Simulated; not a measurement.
# SrAs2Ru2: shifting one sublattice, part 2 of 2

This session takes SrAs2Ru2 and sets out to relax the cell and map the energy as every As atom is pushed off its site.

DFT PBEsol, scalar-relativistic, plane waves, PAW. The steps go on from the part before.

### 4 Zero of the scan

input.yaml

```yaml
crystal:
  lattice:
    - [-2.0832134529, 2.0832134529, 5.4781413862]
    - [2.0832134529, -2.0832134529, 5.4781413862]
    - [2.0832134529, 2.0832134529, -5.4781413862]
  atoms:
    - { symbol: Sr, position: [0.0, 0.0, 0.0] }
    - { symbol: As, position: [0.6393078035, 0.6393078035, 0.0] }
    - { symbol: As, position: [0.3606921965, 0.3606921965, 0.0] }
    - { symbol: Ru, position: [0.25, 0.75, 0.5] }
    - { symbol: Ru, position: [0.75, 0.25, 0.5] }
basis:
  ecutwfc: 420
kpoints:
  mp_grid: { grid: [16, 16, 16] }
hamiltonian:
  xc: pbesol
scf:
  occupations: { method: gaussian, width: 0.15 }
output:
  forces: true
  stress: true
  eigenvalues: true
  write_density: true
  write_potential: true
  elf: true
  volumetric_format: npy
```

Started as:

```bash
dft run input.yaml --threads 1 --pin off --max-ram 2560MiB --backend cpu --events-out ev --progress --plain --runs-dir out
```

The log of the run:

```text
Warning: RAYON_NUM_THREADS=1 ignored (pool sized by the plan → 1); use --threads N
Engine: dft, x86_64-unknown-linux-gnu
Pseudopotentials: kind: paw
Pseudopotential: Sr, paw, valence charge 10, recommended cutoff 420 eV (normal), Sr.paw
Pseudopotential: As, paw, valence charge 15, recommended cutoff 420 eV (normal), As.paw
Pseudopotential: Ru, paw, valence charge 16, recommended cutoff 420 eV (normal), Ru.paw
Functional definition: PBEsol
  exchange = pbesol_x
  correlation = pbesol_c
Crystal: 5 atoms, lattice volume = 95.096 Å³
Basis set: ecut = 420 eV, 1847 PW (Γ), exchange–correlation on 90×90×90 points (8 copies of the dense FFT grid, shifted against one another)
Bands: 44, of which v1, the nominal top of the filled ones, is band 36 counted from 1 (35 counted from 0)
Symmetry: 16 space group operations
Space group: I4/mmm (ITA 139), of the structure as read, at distance tolerance 4.6e-5 Å
k-points: 349 of 4096
Non-local potential: Sr, projectors of the file, l = 0: 3, l = 1: 2, l = 2: 2
Non-local potential: As, projectors of the file, l = 0: 2, l = 1: 2, l = 2: 3, l = 3: 1
Non-local potential: Ru, projectors of the file, l = 0: 3, l = 1: 2, l = 2: 2, l = 3: 1
PAW form: soft (Blöchl's): semilocal exchange-correlation on the pseudo side does not see the compensation charge
PAW frozen core: Sr, regenerated for the run's functional, and the local potential with it (the file was generated under x = pbe(κ = 0.804, μ = 0.2195149727645171), c = pbe(β = 0.06672455060314922))
PAW frozen core: As, regenerated for the run's functional, and the local potential with it (the file was generated under x = pbe(κ = 0.804, μ = 0.2195149727645171), c = pbe(β = 0.06672455060314922))
PAW frozen core: Ru, regenerated for the run's functional, and the local potential with it (the file was generated under x = pbe(κ = 0.804, μ = 0.2195149727645171), c = pbe(β = 0.06672455060314922))
PAW one-centre angular grid: Sr, 110 points (default); XC on 64 Gauss nodes
PAW one-centre angular grid: As, 590 points (default); XC on 64 Gauss nodes
PAW one-centre angular grid: Ru, 590 points (default); XC on 64 Gauss nodes
Initial density: superposition of atomic densities (neutral atoms: chi_scale 0, normalization atom), corrected by the library's trained network
Initial wavefunctions: pseudopotential atomic-orbital guess
Functional: x = pbesol(κ = 0.804, μ = 0.12345679012345678), c = pbesol(β = 0.046)
SCF iter   1: F=—  HF=-24754.627153 eV  |F-HF|=—  |Δ(HF+E_count)|=         —  Δρ=3.94e-3  dr2=1.35e-2  ethr=1.77e-3  ⟨swp⟩=6.9  Hψ=63285  notcnv=0
preconditioner: auto → Kerker (q_TF=auto, 2.605 Å⁻¹)  [metal: Δε(μ)=0.005 eV  Ē_g=9.554 eV  σ=0.150 eV  W_gap=0.02  n_scr=32 (ndim 8)  ℏωp=22.2 eV  f_vac=0.000  D(μ)=1.68/eV (n_scr^D=10)]
SCF iter   2: F=—  HF=-24754.629627 eV  |F-HF|=—  |Δ(HF+E_count)|=   2.47e-3  Δρ=2.71e-3  dr2=7.39e-3  ethr=1.88e-5  ⟨swp⟩=3.0  Hψ=33836  notcnv=0
SCF iter   3: F=—  HF=-24754.627978 eV  |F-HF|=—  |Δ(HF+E_count)|=   1.65e-3  Δρ=8.44e-4  dr2=1.16e-3  ethr=1.03e-5  ⟨swp⟩=2.0  Hψ=18680  notcnv=0
SCF iter   4: F=—  HF=-24754.627767 eV  |F-HF|=—  |Δ(HF+E_count)|=   2.11e-4  Δρ=3.11e-4  dr2=2.33e-4  ethr=1.61e-6  ⟨swp⟩=2.0  Hψ=17812  notcnv=0
SCF iter   5: F=—  HF=-24754.627714 eV  |F-HF|=—  |Δ(HF+E_count)|=   5.25e-5  Δρ=1.44e-4  dr2=3.71e-5  ethr=3.24e-7  ⟨swp⟩=2.0  Hψ=24463  notcnv=0
SCF iter   6: F=—  HF=-24754.627788 eV  |F-HF|=—  |Δ(HF+E_count)|=   7.41e-5  Δρ=5.61e-5  dr2=9.45e-6  ethr=5.15e-8  ⟨swp⟩=2.0  Hψ=23934  notcnv=0
SCF iter   7: F=—  HF=-24754.627787 eV  |F-HF|=—  |Δ(HF+E_count)|=   1.78e-6  Δρ=2.92e-5  dr2=3.07e-6  ethr=1.31e-8  ⟨swp⟩=2.0  Hψ=20986  notcnv=0
SCF iter   8: F=—  HF=-24754.627786 eV  |F-HF|=—  |Δ(HF+E_count)|=   4.47e-7  Δρ=1.92e-5  dr2=1.02e-6  ethr=4.26e-9  ⟨swp⟩=1.7  Hψ=15515  notcnv=0
SCF iter   9: F=—  HF=-24754.627786 eV  |F-HF|=—  |Δ(HF+E_count)|=   1.65e-7  Δρ=8.97e-6  dr2=2.37e-7  ethr=1.41e-9  ⟨swp⟩=1.8  Hψ=15568  notcnv=0
SCF iter  10: F=-24754.627786 eV  HF=-24754.627786 eV  |F-HF|=1.53e-10  |Δ(HF+E_count)|=   5.32e-8  Δρ=1.14e-6  dr2=8.30e-10  ethr=1.39e-10  ⟨swp⟩=13.9  Hψ=107627  notcnv=0
SCF 1 converged in 10 iterations: F = -24754.627786 eV  dr2 = 8.30e-10
SCF converged after 10 iterations
Free energy (F): -24754.627786 eV
Harris-Foulkes:  -24754.627786 eV  (|F-HF|=1.53e-10)
Internal energy: -24754.608920 eV  (E = F + TS)
E sigma→0 (E₀):  -24754.618353 eV
Entropy (-TS):   -0.018866 eV (-3.773 meV/atom)
Fermi energy:    14.720370 eV
--- Per-component energies (eV) ---
  E_band       = -750.068575
  E_kinetic    = 1491.487595
  E_local      = -8276.993688  (includes V_loc(G=0)·N_el)
  E_nonlocal   = -436.232767
  E_hartree    = 3652.920076
  E_xc         = -710.928667
  E_vxc        = -801.450552  (∫ρ·V_xc dr)
  E_paw        = -13034.924703  (= ΣΔE_a)
  E_vpaw       = -32.719386  (= ΣTr[D̂ρ^β])
  E_aug_tail   = -0.000386  (compensation charges beyond the density's cutoff)
  E_ewald      = -7442.510175
  E_core_change = 2.573797  (= ΣΔE_core)
  E_smearing   = -0.018866  (= −TS)
  E_closure    = -0.000000  (closes the sum)
  Σ components = -24754.627786   (vs F -24754.627786, Δ=0.00e0)
--- Forces (eV/Å), atoms counted from 1 ---
  atom   1  Sr     0.00000000     0.00000000     0.00000000
  atom   2  As    -0.00000000     0.00000000    -0.00015363
  atom   3  As     0.00000000     0.00000000     0.00015363
  atom   4  Ru     0.00000000    -0.00000000     0.00000000
  atom   5  Ru     0.00000000    -0.00000000     0.00000000
  max |Σ_I F_I| component: 2.60e-18 eV/Å
--- Stress (GPa, compression-positive) ---
       -0.016633       0.000000       0.000000
        0.000000      -0.016633       0.000000
        0.000000       0.000000       0.080166
  P = ⅓ Tr σ = 0.0156 GPa (0.156 kbar)
--- Band table (eV; the first three rows and the last of 349) ---
  k-point 0: bands = ["-57.5902", "-57.5508", "-27.8490", "-27.8490", "-27.6291", "-27.6291", "-27.5606", "-27.5103", "-21.1983", "-21.1931", "-21.1931", "-21.1850", "-21.1850", "-21.1817", "-21.1700", "-21.1602", "-21.1561", "-21.1538", "-20.4940", "-2.5756", "-2.5756", "-2.5580", "1.8406", "3.4935", "8.4737", "9.9424", "9.9424", "10.5298", "10.7214", "11.6041", "11.6041", "13.4948", "13.6766", "14.3515", "14.4073", "14.4073", "15.4510", "15.7513", "16.8518", "17.3448", "17.3448", "19.2985", "19.5882", "19.6847"]
  k-point 1: bands = ["-57.5895", "-57.5516", "-27.8502", "-27.8400", "-27.6388", "-27.6283", "-27.5595", "-27.5111", "-21.1983", "-21.1934", "-21.1933", "-21.1856", "-21.1854", "-21.1817", "-21.1695", "-21.1602", "-21.1561", "-21.1538", "-20.4933", "-2.5871", "-2.5813", "-2.5555", "1.8957", "3.4999", "8.5414", "9.8304", "9.9815", "10.5355", "10.7982", "11.4828", "11.6520", "13.4572", "13.6785", "14.2502", "14.2979", "14.3318", "15.3936", "15.8017", "16.7429", "17.2789", "17.5466", "19.4830", "19.5344", "19.8843"]
  k-point 2: bands = ["-57.5873", "-57.5537", "-27.8534", "-27.8142", "-27.6662", "-27.6260", "-27.5564", "-27.5134", "-21.1983", "-21.1944", "-21.1937", "-21.1871", "-21.1865", "-21.1818", "-21.1683", "-21.1604", "-21.1559", "-21.1537", "-20.4913", "-2.6170", "-2.5976", "-2.5489", "2.0487", "3.5189", "8.7170", "9.5952", "10.0938", "10.5695", "10.9812", "11.1367", "11.7649", "13.3792", "13.6493", "13.9967", "14.0273", "14.1315", "15.2747", "15.9108", "16.3141", "17.5201", "18.0501", "19.2429", "19.5528", "19.6862"]
  k-point 348: bands = ["-57.5902", "-57.5508", "-27.8490", "-27.8490", "-27.6291", "-27.6291", "-27.5609", "-27.5102", "-21.1961", "-21.1891", "-21.1891", "-21.1889", "-21.1889", "-21.1841", "-21.1704", "-21.1598", "-21.1557", "-21.1542", "-20.4929", "-2.6090", "-2.5728", "-2.5728", "2.6013", "2.6770", "8.6017", "9.9292", "9.9292", "10.4554", "10.7349", "11.3928", "11.3928", "12.8017", "14.3611", "14.7269", "14.7269", "14.9671", "15.6632", "15.7512", "17.0859", "18.0759", "18.5380", "18.5380", "19.0223", "19.7923"]
```

Wall time 56 s (1 thread of Intel Xeon 6975P-C (Granite Rapids), shared host); peak memory 1.2 GiB.

The maps below are laid out on this run's own conventional cell (a, b, c = 4.166, 4.166, 10.956 Å).

Density in a lattice plane of the grid's cell (edges 4.17 and 10.96 Å, at 0.000 of the third edge), which holds Sr and As and Ru.

Values in e/Å³, 12 rows by 6 columns:
```
 0.89  0.31  0.09  0.09  0.09  0.31
 0.08  0.11  0.40  1.19  0.40  0.11
 0.27  0.32  3.42 10.10  3.42  0.32
18.47  1.45  0.55  1.19  0.55  1.45
 3.38  0.61  0.15  0.09  0.15  0.61
 0.21  0.14  0.06  0.04  0.06  0.14
 3.38  0.61  0.15  0.09  0.15  0.61
18.47  1.45  0.55  1.19  0.55  1.45
 0.27  0.32  3.42 10.10  3.42  0.32
 0.08  0.11  0.40  1.19  0.40  0.11
 0.89  0.31  0.09  0.09  0.09  0.31
 1.06  1.88  0.10  0.04  0.10  1.88
```
Columns run along the first of these edges and rows up along the second, over one cell in 6 and 12 even steps from the bottom left corner. Atoms in the plane (fractional): Sr at (0.00, 0.00), As at (0.00, 0.64), As at (0.00, 0.36), Ru at (0.50, 0.25), Ru at (0.50, 0.75).

ELF in the same plane.

Ten even steps from '0' (0.00) to '9' (0.85):
```
9971010179
5311232113
0122333221
2223777322
4435717534
5654777456
2375333573
3576434675
7764212467
4421000124
7764212467
3576434675
2375333573
5654777456
4435717534
2223777322
0122333221
5311232113
9971010179
0693000396
```
Columns run along the first of these edges and rows up along the second, over one cell in 10 and 20 even steps from the bottom left corner. Atoms in the plane (fractional): Sr at (0.00, 0.00), As at (0.00, 0.64), As at (0.00, 0.36), Ru at (0.50, 0.25), Ru at (0.50, 0.75).

Both are smooth fields of the valence electrons: close to the nuclei they are not physical.

Outside the cores ELF peaks at 0.68 in the shell around As, 0.9 Å from As.

The reference gives a free energy of -24754.6278 eV, pressure 0.02 GPa, largest force 0.000 eV/Å and gap on the mesh none (metal).

### 5 Setting up shifting one sublattice

Every As atom is moved by x along the Cartesian unit vector (0.707, 0.707, 0.000); the cell and all other atoms stay fixed. Forces below are components along that vector, summed over the moved atoms.

### 6 At x = -0.300 Å

input.yaml, as its differences from that of step 4:

```diff
@@ -7,4 +7,4 @@
     - { symbol: Sr, position: [0.0, 0.0, 0.0] }
-    - { symbol: As, position: [0.6393078035, 0.6393078035, 0.0] }
-    - { symbol: As, position: [0.3606921965, 0.3606921965, 0.0] }
+    - { symbol: As, position: [0.5883931855, 0.5883931855, -0.101829236] }
+    - { symbol: As, position: [0.3097775785, 0.3097775785, -0.101829236] }
     - { symbol: Ru, position: [0.25, 0.75, 0.5] }
@@ -23,5 +23 @@
   eigenvalues: true
-  write_density: true
-  write_potential: true
-  elf: true
-  volumetric_format: npy
```

Started as:

```bash
dft run input.yaml --threads 1 --pin off --max-ram 2560MiB --backend cpu --events-out ev --progress --plain --runs-dir out
```

The log of the run (excerpt; [...] marks lines left out):

```text
Warning: RAYON_NUM_THREADS=1 ignored (pool sized by the plan → 1); use --threads N
[...]
[... 5 set-up lines as earlier in the session ...]
[...]
Crystal: 5 atoms, lattice volume = 95.096 Å³
Basis set: ecut = 420 eV, 1847 PW (Γ), FFT grids on a1+a3, a2+a3, a3, exchange–correlation on 60×60×90 points (8 copies of the dense FFT grid, shifted against one another)
Bands: 44, of which v1, the nominal top of the filled ones, is band 36 counted from 1 (35 counted from 0)
Symmetry: 4 space group operations
Space group: Fmm2 (ITA 42), of the structure as read, at distance tolerance 4.6e-5 Å
k-points: 621 of 4096 (time reversal used)
[...]
SCF iter  10: F=-24753.621195 eV  HF=-24753.621195 eV  |F-HF|=2.06e-9  |Δ(HF+E_count)|=   2.39e-8  Δρ=1.17e-6  dr2=2.77e-9  ethr=1.39e-10  ⟨swp⟩=9.1  Hψ=104823  notcnv=0
[...]
SCF converged after 10 iterations
Free energy (F): -24753.621195 eV
[...]
E sigma→0 (E₀):  -24753.613098 eV
Entropy (-TS):   -0.016195 eV (-3.239 meV/atom)
Fermi energy:    14.676603 eV
[...]
--- Forces (eV/Å), atoms counted from 1 ---
  atom   1  Sr    -0.54275438    -0.54275438     0.00000000
  atom   2  As     2.44857728     2.44857728    -0.96376323
  atom   3  As     2.44857728     2.44857728     0.96376323
  atom   4  Ru    -2.17719915    -2.17719915     0.00000000
  atom   5  Ru    -2.17719915    -2.17719915     0.00000000
[...]
--- Stress (GPa, compression-positive) ---
        5.947485      -1.673338       0.000000
       -1.673338       5.947485       0.000000
        0.000000       0.000000       5.219255
  P = ⅓ Tr σ = 5.7047 GPa (57.047 kbar)
--- Band table (eV; the first three rows and the last of 621) ---
[...]
```

Run time: 2.1 min. Hardware: 1 thread of Intel Xeon 6975P-C (Granite Rapids), shared host; peak memory 1.8 GiB.

### 7 Point x = 0.225 Å

input.yaml, as its differences from that of step 6:

```diff
@@ -7,4 +7,4 @@
     - { symbol: Sr, position: [0.0, 0.0, 0.0] }
-    - { symbol: As, position: [0.5883931855, 0.5883931855, -0.101829236] }
-    - { symbol: As, position: [0.3097775785, 0.3097775785, -0.101829236] }
+    - { symbol: As, position: [0.677493767, 0.677493767, 0.076371927] }
+    - { symbol: As, position: [0.39887816, 0.39887816, 0.076371927] }
     - { symbol: Ru, position: [0.25, 0.75, 0.5] }
```

Started as:

```bash
dft run input.yaml --threads 1 --pin off --max-ram 2560MiB --backend cpu --events-out ev --progress --plain --runs-dir out
```

The log of the run (excerpt; [...] marks lines left out):

```text
Warning: RAYON_NUM_THREADS=1 ignored (pool sized by the plan → 1); use --threads N
[...]
[... 5 set-up lines as earlier in the session ...]
[...]
Crystal: 5 atoms, lattice volume = 95.096 Å³
Basis set: ecut = 420 eV, 1847 PW (Γ), FFT grids on a1+a3, a2+a3, a3, exchange–correlation on 60×60×90 points (8 copies of the dense FFT grid, shifted against one another)
Bands: 44, of which v1, the nominal top of the filled ones, is band 36 counted from 1 (35 counted from 0)
[... 2 set-up lines as earlier in the session ...]
k-points: 621 of 4096 (time reversal used)
[...]
SCF iter  10: F=-24754.070012 eV  HF=-24754.070012 eV  |F-HF|=1.19e-9  |Δ(HF+E_count)|=   3.85e-8  Δρ=1.21e-6  dr2=2.02e-9  ethr=1.39e-10  ⟨swp⟩=9.8  Hψ=107389  notcnv=0
[...]
SCF converged after 10 iterations
Free energy (F): -24754.070012 eV
[...]
E sigma→0 (E₀):  -24754.061646 eV
Entropy (-TS):   -0.016732 eV (-3.346 meV/atom)
Fermi energy:    14.699814 eV
[...]
--- Forces (eV/Å), atoms counted from 1 ---
  atom   1  Sr     0.37093782     0.37093782     0.00000000
  atom   2  As    -1.78868369    -1.78868369    -0.54048562
  atom   3  As    -1.78868369    -1.78868369     0.54048562
  atom   4  Ru     1.60321481     1.60321481     0.00000000
  atom   5  Ru     1.60321481     1.60321481     0.00000000
[...]
--- Stress (GPa, compression-positive) ---
        3.404867      -0.907544       0.000000
       -0.907544       3.404867       0.000000
        0.000000       0.000000       2.851635
  P = ⅓ Tr σ = 3.2205 GPa (32.205 kbar)
--- Band table (eV; the first three rows and the last of 621) ---
[...]
```

Wall time 2.2 min (1 thread of Intel Xeon 6975P-C (Granite Rapids), shared host); peak memory 1.8 GiB.

### 8 Point x = -0.150 Å

input.yaml, as its differences from that of step 7:

```diff
@@ -7,4 +7,4 @@
     - { symbol: Sr, position: [0.0, 0.0, 0.0] }
-    - { symbol: As, position: [0.677493767, 0.677493767, 0.076371927] }
-    - { symbol: As, position: [0.39887816, 0.39887816, 0.076371927] }
+    - { symbol: As, position: [0.6138504945, 0.6138504945, -0.050914618] }
+    - { symbol: As, position: [0.3352348875, 0.3352348875, -0.050914618] }
     - { symbol: Ru, position: [0.25, 0.75, 0.5] }
```

Started as:

```bash
dft run input.yaml --threads 1 --pin off --max-ram 2560MiB --backend cpu --events-out ev --progress --plain --runs-dir out
```

The log of the run (excerpt; [...] marks lines left out):

```text
Warning: RAYON_NUM_THREADS=1 ignored (pool sized by the plan → 1); use --threads N
[...]
[... 5 set-up lines as earlier in the session ...]
[...]
Crystal: 5 atoms, lattice volume = 95.096 Å³
Basis set: ecut = 420 eV, 1847 PW (Γ), FFT grids on a1+a3, a2+a3, a3, exchange–correlation on 60×60×90 points (8 copies of the dense FFT grid, shifted against one another)
Bands: 44, of which v1, the nominal top of the filled ones, is band 36 counted from 1 (35 counted from 0)
[... 2 set-up lines as earlier in the session ...]
k-points: 621 of 4096 (time reversal used)
[...]
SCF iter  10: F=-24754.382679 eV  HF=-24754.382679 eV  |F-HF|=6.29e-10  |Δ(HF+E_count)|=   5.04e-8  Δρ=1.16e-6  dr2=1.35e-9  ethr=1.39e-10  ⟨swp⟩=9.9  Hψ=110565  notcnv=0
[...]
SCF converged after 10 iterations
Free energy (F): -24754.382679 eV
[...]
E sigma→0 (E₀):  -24754.373749 eV
Entropy (-TS):   -0.017859 eV (-3.572 meV/atom)
Fermi energy:    14.714260 eV
[...]
--- Forces (eV/Å), atoms counted from 1 ---
  atom   1  Sr    -0.22876721    -0.22876721     0.00000000
  atom   2  As     1.16548152     1.16548152    -0.24171223
  atom   3  As     1.16548152     1.16548152     0.24171223
  atom   4  Ru    -1.05109747    -1.05109747     0.00000000
  atom   5  Ru    -1.05109747    -1.05109747     0.00000000
[...]
--- Stress (GPa, compression-positive) ---
        1.535454      -0.391021       0.000000
       -0.391021       1.535454       0.000000
        0.000000       0.000000       1.243887
  P = ⅓ Tr σ = 1.4383 GPa (14.383 kbar)
--- Band table (eV; the first three rows and the last of 621) ---
[...]
```

Wall time 2.9 min (1 thread of Intel Xeon 6975P-C (Granite Rapids), shared host); peak memory 1.8 GiB.

### 9 All points together

The scan, with free energies counted from the undisturbed cell:

| x (Å) | ΔE (meV/cell) | force on the moved atoms (eV/Å) | pressure (GPa) |
| --- | --- | --- | --- |
| -0.300 | 1006.6 | 6.926 | 5.7 |
| -0.150 | 245.1 | 3.297 | 1.4 |
| 0.000 | 0.0 | 0.000 | 0.0 |
| 0.225 | 557.8 | -5.059 | 3.2 |

### 10 What came out

This closing draws on all 2 parts. Changes of volume or cell count from the first structure of part 1.

| quantity | value |
| --- | --- |
| relaxed cell (conventional) | a = 4.166 Å, b = 4.166 Å, c = 10.956 Å, α = 90.00°, β = 90.00°, γ = 90.00° |
| space group (0.01 Å) | I4/mmm (No. 139) |
| volume | 19.02 Å³/atom |
| formation energy (elements from runs with the same settings, not shown) | -0.67 eV/atom |
| force constant along x, from the points at -0.150, 0 and 0.225 Å | 22.18 eV/Å² for the 2 moved atoms together |

**Reading.** Relaxation lowered the volume by 4.3 %. Against the measured lattice constant a of SrAs2Ru2, 4.1713 Å (powder; “Magnetic, Thermal, and Transport Properties of Layered Arsenides BaRu2As2 and SrRu2As2”, 2009, arxiv:0901.4582), the calculated 4.166 Å is off by -0.1 %. A measured lattice constant c of SrAs2Ru2 is 11.1845 Å (powder; “Magnetic, Thermal, and Transport Properties of Layered Arsenides BaRu2As2 and SrRu2As2”, 2009, arxiv:0901.4582); the calculated 10.956 Å misses it by -2.0 %. That is the cell relaxed with PBEsol, without thermal expansion or zero-point motion. The restoring force grows by 22.18 eV/Å per Å near the site for the 2 atoms together, 11.09 on average. The step of 0.23 Å is wide, so anharmonic terms mix in. The undisturbed cell stays the lowest of the sampled points.
